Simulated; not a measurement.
# CdGa2O3: one candidate of a structure search, part 2 of 3

Aim: relax a trial structure of CdGa2O3 and see where it ends.

DFT PBE, scalar-relativistic, plane waves, PAW.

## (4) Coarse relaxation

Contents of input.yaml:

```yaml
crystal:
  lattice:
    - [2.52169625, 1.45590201, 4.26654263]
    - [-2.52169625, 1.45590201, 4.26654263]
    - [0.0, -2.91180401, 4.26654263]
  atoms:
    - { symbol: Cd, position: [0.5, 0.5, 0.5] }
    - { symbol: Ga, position: [0.87337202, 0.87337202, 0.87337202] }
    - { symbol: Ga, position: [0.12662798, 0.12662798, 0.12662798] }
    - { symbol: O, position: [0.5, 0.0, 0.5], spin: 1.0 }
    - { symbol: O, position: [0.5, 0.5, 0.0], spin: 1.0 }
    - { symbol: O, position: [0.0, 0.5, 0.5], spin: 1.0 }
basis:
  ecutwfc: 420
kpoints:
  mp_grid: { grid: [6, 6, 6] }
hamiltonian:
  xc: pbe
scf:
  occupations: { method: gaussian, width: 0.1 }
  lower_state_search: "off"
output:
  forces: true
  stress: true
  eigenvalues: true
  populations: true
magnetization:
  spin_polarized: true
relax:
  adjacent_minimum: "off"
  f_tol: 0.04
  max_steps: 70
  cell: { stress_tol: 0.4 }
```

Command:

```
$ dft run input.yaml --threads 1 --pin off --max-ram 2560MiB --backend cpu --events-out ev --progress --plain --runs-dir out
```

The program printed:

```text
Warning: RAYON_NUM_THREADS=1 ignored (pool sized by the plan → 1); use --threads N
Engine: dft, x86_64-unknown-linux-gnu
Pseudopotentials: kind: paw
Pseudopotential: Cd, paw, valence charge 20, recommended cutoff 420 eV (normal), Cd.paw
Pseudopotential: Ga, paw, valence charge 13, recommended cutoff 420 eV (normal), Ga.paw
Pseudopotential: O, paw, valence charge 6, recommended cutoff 420 eV (normal), O.paw
Functional definition: PBE
  parameter kappa = 0.804
  parameter beta = 0.06672455060314922
  exchange = pbe_x(kappa = kappa, mu = beta*pi^2/3)
  correlation = pbe_c(beta = beta)
Crystal: 6 atoms, lattice volume = 93.984 Å³
Basis set: ecut = 420 eV, 1851 PW (Γ), exchange–correlation on 72×72×72 points (8 copies of the dense FFT grid, shifted against one another)
Bands: 41, of which v1, the nominal top of the filled ones, is band 32 counted from 1 (31 counted from 0)
Symmetry: 12 space group operations
Space group: R-3m (ITA 166), of the structure as read, at distance tolerance 4.5e-5 Å
Magnetic group: BNS 166.97 (UNI 1327), of the structure as read, at distance tolerance 4.5e-5 Å
k-points: 32 of 216
Non-local potential: Cd, projectors of the file, l = 0: 3, l = 1: 2, l = 2: 2, l = 3: 1
Non-local potential: Ga, projectors of the file, l = 0: 2, l = 1: 2, l = 2: 3, l = 3: 1
Non-local potential: O, projectors of the file, l = 0: 2, l = 1: 2, l = 2: 1
PAW form: soft (Blöchl's): semilocal exchange-correlation on the pseudo side does not see the compensation charge
PAW one-centre angular grid: Cd, 590 points (default); XC on 64 Gauss nodes
PAW one-centre angular grid: Ga, 590 points (default); XC on 64 Gauss nodes
PAW one-centre angular grid: O, 110 points (default); XC on 64 Gauss nodes
Initial density: superposition of atomic densities (chi_scale 0.1, normalization cell, long waves kept (reshape's long-wave potential 0.10 eV rms))
Starting moments: Σ|m| = 3 μB on 3 of 6 sites
Initial wavefunctions: pseudopotential atomic-orbital guess
Functional: x = pbe(κ = 0.804, μ = 0.2195149727645171), c = pbe(β = 0.06672455060314922)
SCF iter   1: F=—  HF=-17518.701357 eV  |F-HF|=—  |Δ(HF+E_count)|=         —  Δρ=9.84e-2 (↑9.84e-2 ↓7.56e-2)  dr2=4.01e1  dr2_m=1.71e-1  M=2.117 μB ∫|m|=2.298 μB  β_m=0.30  ethr=3.10e-3  ⟨swp⟩=6.5  Hψ=9654  notcnv=0
preconditioner: auto → Kerker (q_TF=auto, 2.559 Å⁻¹)  [metal: Δε(μ)=0.010 eV  Ē_g=14.615 eV  σ=0.100 eV  W_gap=0.05  n_scr=26 (ndim 8)  ℏωp=28.7 eV  f_vac=0.000  D(μ)=5.00/eV (n_scr^D=58)]
spin=Collinear: Kerker preconditioning applied to the charge; magnetization (m = ρ↑ − ρ↓) channel mixes plain (no charge-response kernel on spin).
SCF iter   2: F=—  HF=-17513.396246 eV  |F-HF|=—  |Δ(HF+E_count)|=    5.31e0  Δρ=2.50e-2 (↑2.29e-2 ↓2.50e-2)  dr2=2.31e0  dr2_m=1.64e-1  M=2.402 μB ∫|m|=2.753 μB  β_m=0.30  ethr=3.10e-3  ⟨swp⟩=3.0  Hψ=5737  notcnv=0  defer=97
SCF iter   3: F=—  HF=-17513.123411 eV  |F-HF|=—  |Δ(HF+E_count)|=   2.73e-1  Δρ=2.04e-2 (↑2.04e-2 ↓1.60e-2)  dr2=5.93e-1  dr2_m=1.64e-1  M=2.294 μB ∫|m|=2.833 μB  β_m=0.30  ethr=3.10e-3  ⟨swp⟩=2.0  Hψ=3496  notcnv=0  defer=108
SCF iter   4: F=—  HF=-17513.018605 eV  |F-HF|=—  |Δ(HF+E_count)|=   1.05e-1  Δρ=1.19e-2 (↑1.19e-2 ↓1.16e-2)  dr2=8.83e-2  dr2_m=9.73e-2  M=2.133 μB ∫|m|=2.763 μB  β_m=0.30  ethr=9.27e-4  ⟨swp⟩=2.0  Hψ=4363  notcnv=0  defer=114
SCF iter   5: F=—  HF=-17513.043817 eV  |F-HF|=—  |Δ(HF+E_count)|=   2.52e-2  Δρ=9.25e-3 (↑8.32e-3 ↓9.25e-3)  dr2=2.14e-2  dr2_m=6.15e-2  M=2.055 μB ∫|m|=2.719 μB  β_m=0.30  ethr=1.38e-4  ⟨swp⟩=2.0  Hψ=4930  notcnv=0  defer=115
SCF iter   6: F=—  HF=-17513.063568 eV  |F-HF|=—  |Δ(HF+E_count)|=   1.98e-2  Δρ=7.33e-3 (↑6.22e-3 ↓7.33e-3)  dr2=5.04e-3  dr2_m=3.77e-2  M=2.034 μB ∫|m|=2.700 μB  β_m=0.30  ethr=3.35e-5  ⟨swp⟩=2.0  Hψ=4561  notcnv=0  defer=115
SCF iter   7: F=—  HF=-17513.078182 eV  |F-HF|=—  |Δ(HF+E_count)|=   1.46e-2  Δρ=5.33e-3 (↑5.08e-3 ↓5.33e-3)  dr2=1.28e-3  dr2_m=2.30e-2  M=2.027 μB ∫|m|=2.691 μB  β_m=0.30  ethr=7.87e-6  ⟨swp⟩=2.0  Hψ=4505  notcnv=0  defer=115
SCF iter   8: F=—  HF=-17513.086588 eV  |F-HF|=—  |Δ(HF+E_count)|=   8.41e-3  Δρ=4.14e-3 (↑4.02e-3 ↓4.14e-3)  dr2=1.22e-4  dr2_m=1.43e-2  M=2.019 μB ∫|m|=2.679 μB  β_m=0.30  ethr=1.99e-6  ⟨swp⟩=2.0  Hψ=4314  notcnv=0  defer=115
SCF iter   9: F=—  HF=-17513.091827 eV  |F-HF|=—  |Δ(HF+E_count)|=   5.24e-3  Δρ=3.30e-3 (↑3.13e-3 ↓3.30e-3)  dr2=6.33e-5  dr2_m=8.87e-3  M=2.015 μB ∫|m|=2.669 μB  β_m=0.30  ethr=1.91e-7  ⟨swp⟩=2.0  Hψ=4332  notcnv=0  defer=115
SCF iter  10: F=—  HF=-17513.094971 eV  |F-HF|=—  |Δ(HF+E_count)|=   3.14e-3  Δρ=2.61e-3 (↑2.45e-3 ↓2.61e-3)  dr2=5.10e-5  dr2_m=5.49e-3  M=2.013 μB ∫|m|=2.663 μB  β_m=0.30  ethr=9.89e-8  ⟨swp⟩=2.0  Hψ=4344  notcnv=0  defer=115
Mixer restart at iter 10: flushing history
spin-set hold released at iteration 10 (site moments contracting): the magnetisation degrees of freedom join the quasi-Newton model from the next iteration; the mixer history was flushed
SCF iter  11: F=—  HF=-17513.096902 eV  |F-HF|=—  |Δ(HF+E_count)|=   1.93e-3  Δρ=2.15e-3 (↑1.85e-3 ↓2.15e-3)  dr2=6.71e-5  dr2_m=3.43e-3  M=2.011 μB ∫|m|=2.656 μB  β_m=0.59  ethr=7.97e-8  ⟨swp⟩=2.0  Hψ=4297  notcnv=0  defer=115
SCF iter  12: F=—  HF=-17513.100016 eV  |F-HF|=—  |Δ(HF+E_count)|=   3.11e-3  Δρ=3.84e-4 (↑2.98e-4 ↓3.84e-4)  dr2=1.18e-4  dr2_m=6.69e-5  M=2.008 μB ∫|m|=2.633 μB  β_m=0.71  ethr=7.97e-8  ⟨swp⟩=3.0  Hψ=4803  notcnv=0  defer=115
SCF iter  13: F=—  HF=-17513.100056 eV  |F-HF|=—  |Δ(HF+E_count)|=   4.03e-5  Δρ=2.02e-4 (↑7.75e-5 ↓2.02e-4)  dr2=4.22e-5  dr2_m=8.38e-6  M=2.008 μB ∫|m|=2.626 μB  β_m=0.78  ethr=7.97e-8  ⟨swp⟩=2.0  Hψ=4372  notcnv=0  defer=115
SCF iter  14: F=—  HF=-17513.100051 eV  |F-HF|=—  |Δ(HF+E_count)|=   4.98e-6  Δρ=4.40e-5 (↑4.40e-5 ↓4.16e-5)  dr2=2.46e-6  dr2_m=1.10e-6  M=2.008 μB ∫|m|=2.623 μB  β_m=0.89  ethr=6.60e-8  ⟨swp⟩=2.1  Hψ=4289  notcnv=0  defer=115
SCF iter  15: F=—  HF=-17513.100052 eV  |F-HF|=—  |Δ(HF+E_count)|=   1.02e-6  Δρ=1.55e-5 (↑1.20e-5 ↓1.55e-5)  dr2=4.26e-7  dr2_m=6.12e-8  M=2.008 μB ∫|m|=2.622 μB  β_m=0.89  ethr=3.84e-9  ⟨swp⟩=2.0  Hψ=4293  notcnv=0  defer=115
SCF iter  16: F=—  HF=-17513.100052 eV  |F-HF|=—  |Δ(HF+E_count)|=   2.73e-8  Δρ=8.65e-6 (↑7.44e-6 ↓8.65e-6)  dr2=1.58e-7  dr2_m=4.80e-9  M=2.008 μB ∫|m|=2.622 μB  β_m=0.75  ethr=6.66e-10  ⟨swp⟩=2.0  Hψ=4106  notcnv=0  defer=115
iter 17 did not close the SCF: its close was put off until two iterations running show no level that it waits for move by more than its bar (scf_convergence_deferred on its scf_iter line)
SCF iter  17: F=-17513.100052 eV  HF=-17513.100052 eV  |F-HF|=1.21e-8  |Δ(HF+E_count)|=   1.09e-7  Δρ=2.86e-6 (↑2.27e-6 ↓2.86e-6)  dr2=2.34e-8  dr2_m=1.26e-9  M=2.008 μB ∫|m|=2.622 μB  β_m=0.87  ethr=1.56e-10  ⟨swp⟩=9.9  Hψ=9231  notcnv=0
iter 18 did not close the SCF: its close was put off until two iterations running show no level that it waits for move by more than its bar (scf_convergence_deferred on its scf_iter line)
SCF iter  18: F=-17513.100052 eV  HF=-17513.100052 eV  |F-HF|=7.86e-10  |Δ(HF+E_count)|=   3.49e-9  Δρ=7.94e-7 (↑6.22e-7 ↓7.94e-7)  dr2=1.79e-9  dr2_m=1.04e-10  M=2.008 μB ∫|m|=2.622 μB  β_m=0.89  ethr=3.66e-11  ⟨swp⟩=1.3  Hψ=7095  notcnv=0
SCF iter  19: F=-17513.100052 eV  HF=-17513.100052 eV  |F-HF|=8.37e-11  |Δ(HF+E_count)|=  2.18e-11  Δρ=2.30e-7 (↑2.02e-7 ↓2.30e-7)  dr2=1.83e-10  dr2_m=6.08e-12  M=2.008 μB ∫|m|=2.622 μB  ethr=2.79e-12  ⟨swp⟩=1.0  Hψ=7297  notcnv=0
SCF 1 converged in 19 iterations: F = -17513.100052 eV  dr2 = 1.83e-10
relax step   1: F+E_penalty+E_count = -17513.10005189 eV  Δ(F+E_penalty+E_count) = +0.000e0 eV  max|allowed force component| = 5.060e-1 eV/Å  Δτ_max = 0.0000 Å  P = -6.950 GPa  Ω = 93.984 Å³  (19 SCF iters, dr2 threshold 1.00e-7 eV, accepted)
[... from here on, the SCF cycles and remarks between the steps are left out ...]
relax step   2: F+E_penalty+E_count = -17513.81158822 eV  Δ(F+E_penalty+E_count) = -7.115e-1 eV  max|allowed force component| = 2.826e-1 eV/Å  Δτ_max = 0.0391 Å  P = -5.083 GPa  Ω = 90.194 Å³  energy of the carried Pulay correction = +1.041e-2 eV  (8 SCF iters, dr2 threshold 6.00e-7 eV, accepted)
relax step   3: F+E_penalty+E_count = -17514.43217545 eV  Δ(F+E_penalty+E_count) = -6.206e-1 eV  max|allowed force component| = 6.405e-2 eV/Å  Δτ_max = 0.0112 Å  P = -2.770 GPa  Ω = 87.087 Å³  energy of the carried Pulay correction = +1.927e-2 eV  (8 SCF iters, dr2 threshold 6.00e-7 eV, accepted)
relax step   4: F+E_penalty+E_count = -17515.00139856 eV  Δ(F+E_penalty+E_count) = -5.692e-1 eV  max|allowed force component| = 4.822e-1 eV/Å  Δτ_max = 0.0256 Å  P = -0.626 GPa  Ω = 84.891 Å³  energy of the carried Pulay correction = +2.572e-2 eV  (8 SCF iters, dr2 threshold 6.00e-7 eV, accepted)
relax step   5: F+E_penalty+E_count = -17515.66362310 eV  Δ(F+E_penalty+E_count) = -6.622e-1 eV  max|allowed force component| = 8.178e-1 eV/Å  Δτ_max = 0.0724 Å  P = -0.109 GPa  Ω = 83.481 Å³  energy of the carried Pulay correction = +2.994e-2 eV  (9 SCF iters, dr2 threshold 6.00e-7 eV, accepted)
relax step   6: F+E_penalty+E_count = -17516.57281427 eV  Δ(F+E_penalty+E_count) = -9.092e-1 eV  max|allowed force component| = 1.409e0 eV/Å  Δτ_max = 0.0841 Å  P = -2.393 GPa  Ω = 81.662 Å³  energy of the carried Pulay correction = +3.550e-2 eV  (13 SCF iters, dr2 threshold 6.00e-7 eV, accepted)
relax step   7: F+E_penalty+E_count = -17517.75891938 eV  Δ(F+E_penalty+E_count) = -1.186e0 eV  max|allowed force component| = 1.755e0 eV/Å  Δτ_max = 0.0738 Å  P = +0.083 GPa  Ω = 78.653 Å³  energy of the carried Pulay correction = +4.494e-2 eV  (12 SCF iters, dr2 threshold 6.00e-7 eV, accepted)
relax step   8: F+E_penalty+E_count = -17518.83584070 eV  Δ(F+E_penalty+E_count) = -1.077e0 eV  max|allowed force component| = 1.678e0 eV/Å  Δτ_max = 0.1114 Å  P = +2.498 GPa  Ω = 77.588 Å³  energy of the carried Pulay correction = +4.836e-2 eV  (13 SCF iters, dr2 threshold 6.00e-7 eV, accepted)
relax step   9: F+E_penalty+E_count = -17519.24972781 eV  Δ(F+E_penalty+E_count) = -4.139e-1 eV  max|allowed force component| = 3.730e-1 eV/Å  Δτ_max = 0.1941 Å  P = +4.677 GPa  Ω = 77.743 Å³  energy of the carried Pulay correction = +4.786e-2 eV  (11 SCF iters, dr2 threshold 6.00e-7 eV, accepted)
relax step  10: F+E_penalty+E_count = -17519.32273040 eV  Δ(F+E_penalty+E_count) = -7.300e-2 eV  max|allowed force component| = 2.887e-1 eV/Å  Δτ_max = 0.0566 Å  P = +0.604 GPa  Ω = 80.168 Å³  energy of the carried Pulay correction = +4.014e-2 eV  (8 SCF iters, dr2 threshold 6.00e-7 eV, accepted)
relax step  11: F+E_penalty+E_count = -17519.34502045 eV  Δ(F+E_penalty+E_count) = -2.229e-2 eV  max|allowed force component| = 8.432e-2 eV/Å  Δτ_max = 0.0774 Å  P = +1.730 GPa  Ω = 80.466 Å³  energy of the carried Pulay correction = +3.921e-2 eV  (9 SCF iters, dr2 threshold 6.00e-7 eV, accepted)
relax step  12: F+E_penalty+E_count = -17519.35219919 eV  Δ(F+E_penalty+E_count) = -7.179e-3 eV  max|allowed force component| = 3.869e-2 eV/Å  Δτ_max = 0.0504 Å  P = +0.054 GPa  Ω = 81.982 Å³  energy of the carried Pulay correction = +3.451e-2 eV  (8 SCF iters, dr2 threshold 6.00e-7 eV, accepted)
relax step  13: F+E_penalty+E_count = -17519.62417011 eV  Δ(F+E_penalty+E_count) = -2.720e-1 eV  max|allowed force component| = 2.960e-2 eV/Å  Δτ_max = 0.0000 Å  P = +3.824 GPa  Ω = 81.982 Å³  stress off target by 5.55e0 GPa  SCF on the basis re-selected at this cell (its energy is not comparable with the rows above)  (8 SCF iters)
relax step  14: F+E_penalty+E_count = -17519.66912887 eV  Δ(F+E_penalty+E_count) = -4.496e-2 eV  max|allowed force component| = 6.757e-2 eV/Å  Δτ_max = 0.0400 Å  P = +1.525 GPa  Ω = 84.249 Å³  energy of the carried Pulay correction = -6.998e-3 eV  (7 SCF iters, dr2 threshold 6.00e-7 eV, accepted)
relax step  15: F+E_penalty+E_count = -17519.67671416 eV  Δ(F+E_penalty+E_count) = -7.585e-3 eV  max|allowed force component| = 2.814e-2 eV/Å  Δτ_max = 0.0162 Å  P = -0.045 GPa  Ω = 85.256 Å³  energy of the carried Pulay correction = -1.011e-2 eV  (7 SCF iters, dr2 threshold 6.00e-7 eV, accepted)
relax step  16: F+E_penalty+E_count = -17519.68992096 eV  Δ(F+E_penalty+E_count) = -1.321e-2 eV  max|allowed force component| = 2.794e-2 eV/Å  Δτ_max = 0.0000 Å  P = +0.181 GPa  Ω = 85.256 Å³  stress off target by 3.83e-1 GPa  SCF on the basis re-selected at this cell (its energy is not comparable with the rows above)  (5 SCF iters)
basis re-selected at this cell: Δ(F+E_penalty+E_count) = -1.321e-2 eV, ΔP = +0.226 GPa vs the last step (what re-selecting the basis moved, of the pressure what is left beyond the Pulay correction that the steps carried, after the strain that the cell walked since its last selection, with what the two solves' SCF thresholds leave and, on support functions, any second-order correction that the steps lacked; it is no measure of the basis error at this ecutwfc). This SCF's stress stands 3.83e-1 GPa from its target on what of the cell is left free (relax.cell.stress_tol is 4.00e-1 GPa) and its largest allowed force component is 2.79e-2 eV/Å (relax.f_tol is 4.00e-2 eV/Å): within both
SCF converged after 5 iterations
Magnetization: -0.0000 μB (32.0000 up, 32.0000 down)
Absolute magnetization: 0.0000 μB (∫|ρ↑−ρ↓|, with the PAW one-centre terms)
Spin contamination: 0.0000 ħ² per cell (⟨S²⟩ above its minimum at these occupations)
Per-site moments (μB) at R_I (Å): [(-3.4398626054841886e-9, 0.9113944130440168), (6.968100536214707e-9, 0.8775881318966516), (6.968100602862746e-9, 0.8775881318966521), (-7.615079818965457e-8, 0.8775881318966516), (-7.615079836529586e-8, 0.8775881318966519), (-7.615079833311401e-8, 0.8775881318966516)]
Free energy (F): -17519.689921 eV
Harris-Foulkes:  -17519.689921 eV  (|F-HF|=3.80e-8)
Internal energy: -17519.687171 eV  (E = F + TS)
E sigma→0 (E₀):  -17519.688546 eV
Entropy (-TS):   -0.002750 eV (-0.458 meV/atom)
Fermi energy:    8.474071 eV
--- Per-component energies (eV) ---
  E_band       = -553.024072
  E_kinetic    = 1254.157796
  E_local      = -8347.593681  (includes V_loc(G=0)·N_el)
  E_nonlocal   = 1034.093219
  E_hartree    = 3800.234014
  E_xc         = -531.931685
  E_vxc        = -614.380704  (∫ρ·V_xc dr)
  E_paw        = -8540.730992  (= ΣΔE_a)
  E_vpaw       = -1479.778060  (= ΣTr[D̂ρ^β])
  E_aug_tail   = 0.006891  (compensation charges beyond the density's cutoff)
  E_ewald      = -6187.922731
  E_smearing   = -0.002750  (= −TS)
  E_closure    = -0.000000  (closes the sum)
  Σ components = -17519.689921   (vs F -17519.689921, Δ=0.00e0)
--- Forces (eV/Å), atoms counted from 1 ---
  atom   1  Cd     0.00000000     0.00000000     0.00000000
  atom   2  Ga     0.00000000     0.00000000     0.02793783
  atom   3  Ga     0.00000000    -0.00000000    -0.02793783
  atom   4  O      0.00000000    -0.00000000     0.00000000
  atom   5  O     -0.00000000    -0.00000000    -0.00000000
  atom   6  O      0.00000000     0.00000000     0.00000000
  max |Σ_I F_I| component: 1.85e-17 eV/Å
--- Stress (GPa, compression-positive) ---
        0.382546       0.000000       0.000000
        0.000000       0.382546      -0.000000
        0.000000      -0.000000      -0.220862
  P = ⅓ Tr σ = 0.1814 GPa (1.814 kbar)
--- Band table (eV; the first three rows and the last of 64) ---
  k-point 0 ↑: bands = ["-92.1345", "-53.3271", "-53.2058", "-53.2058", "-9.7107", "-8.9084", "-8.9084", "-6.0638", "-6.0638", "-6.0506", "-5.9998", "-5.9998", "-5.9854", "-5.9854", "-5.9378", "-5.7130", "-5.7130", "1.3371", "1.4391", "1.8035", "1.8035", "2.4406", "2.4406", "4.1816", "4.6211", "4.6211", "5.2861", "5.2861", "5.8007", "6.8554", "6.8554", "7.1590", "11.3052", "11.5911", "12.0219", "12.0219", "14.2693", "15.6969", "15.6969", "18.8586", "20.2611"]
[... 3 lines left out ...]
--- Relaxed structure (14 steps of the walk, 14 accepted, 2 SCFs on fresh bases) ---
  F+E_penalty+E_count = -17519.68992096 eV   max|allowed force component| = 2.794e-2 eV/Å   (the final SCF, on the basis selected at the relaxed cell)
  cell:  # Å, volume = 85.2555 Å³
    - [2.977767563347739, 1.7192149053671866, 2.7755573496277037]
    - [-2.977767563347739, 1.7192149053671866, 2.7755573496277037]
    - [-1.391289591979058e-33, -3.438429807481672, 2.7755573516424668]
  atoms:
    - { symbol: Cd, position: [0.5, 0.5, 0.5] }
    - { symbol: Ga, position: [0.8171704060967888, 0.8171704060967888, 0.8171704060967888] }
    - { symbol: Ga, position: [0.18282959390321096, 0.18282959390321096, 0.18282959390321096] }
    - { symbol: O, position: [0.5000000000000001, 1.1102230246251565e-16, 0.5] }
    - { symbol: O, position: [0.5, 0.5, 5.551115123125783e-17] }
    - { symbol: O, position: [1.1102230246251565e-16, 0.5000000000000001, 0.5] }
--- Löwdin populations: 6 sites ---
  site symbol       q [e]    m [muB]
     0     Cd     18.3810     0.0000
     1     Ga     12.4932     0.0000
     2     Ga     12.4932     0.0000
     3      O      6.7943    -0.0000
     4      O      6.7943    -0.0000
     5      O      6.7943    -0.0000
  spilling = 0.003902 (of n_electrons = 64.000000)
```

Wall time 5.5 min (1 thread of Intel Xeon at 2.70GHz, shared host); peak memory 0.55 GiB.

Relaxation path:

```
step  E - E(step 1) (eV/cell)  largest force component (eV/Å)  pressure (GPa)  volume (Å³)
   1                   0.0000                          0.5060           -6.95        93.98
   2                  -0.7115                          0.2826           -5.08        90.19
   3                  -1.3321                          0.0640           -2.77        87.09
   4                  -1.9013                          0.4822           -0.63        84.89
   5                  -2.5636                          0.8178           -0.11        83.48
   6                  -3.4728                          1.4087           -2.39        81.66
   7                  -4.6589                          1.7552            0.08        78.65
   8                  -5.7358                          1.6779            2.50        77.59
   9                  -6.1497                          0.3730            4.68        77.74
  10                  -6.2227                          0.2887            0.60        80.17
  11                  -6.2450                          0.0843            1.73        80.47
  12                  -6.2521                          0.0387            0.05        81.98
  13                  -6.5241                          0.0296            3.82        81.98
  14                  -6.5691                          0.0676            1.53        84.25
  15                  -6.5767                          0.0281           -0.04        85.26
  16                  -6.5899                          0.0279            0.18        85.26
```

Step 1 is the start. Steps 13, 16 each repeat the geometry before them on a plane-wave basis chosen anew, so the energy can jump there without any move.

Lengths and angles in the start's conventional setting:

|  | before | after | change |
| --- | --- | --- | --- |
| a (Å) | 5.043 | 5.956 | +18.1 % |
| b (Å) | 5.043 | 5.956 | +18.1 % |
| c (Å) | 12.800 | 8.327 | -34.9 % |
| volume (Å³/atom) | 15.66 | 14.21 | -9.3 % |
| shortest distance (Å) | 2.522 | 2.127 | -15.6 % |
| space group (0.01 Å) | R-3m | R-3m | same |

Forces and stress were held to the start's 12 operations: a distortion of lower symmetry was not tested.

Per atom:

| atom | Löwdin electrons |
| --- | --- |
| Cd1 | 18.38 |
| Ga2 | 12.49 |
| Ga3 | 12.49 |
| O4 | 6.79 |
| O5 | 6.79 |
| O6 | 6.79 |

The Löwdin counts miss 0.25 of the 64 electrons, which the atomic orbitals do not span, so they are no charges.

(Continued in part 3 of 3.)
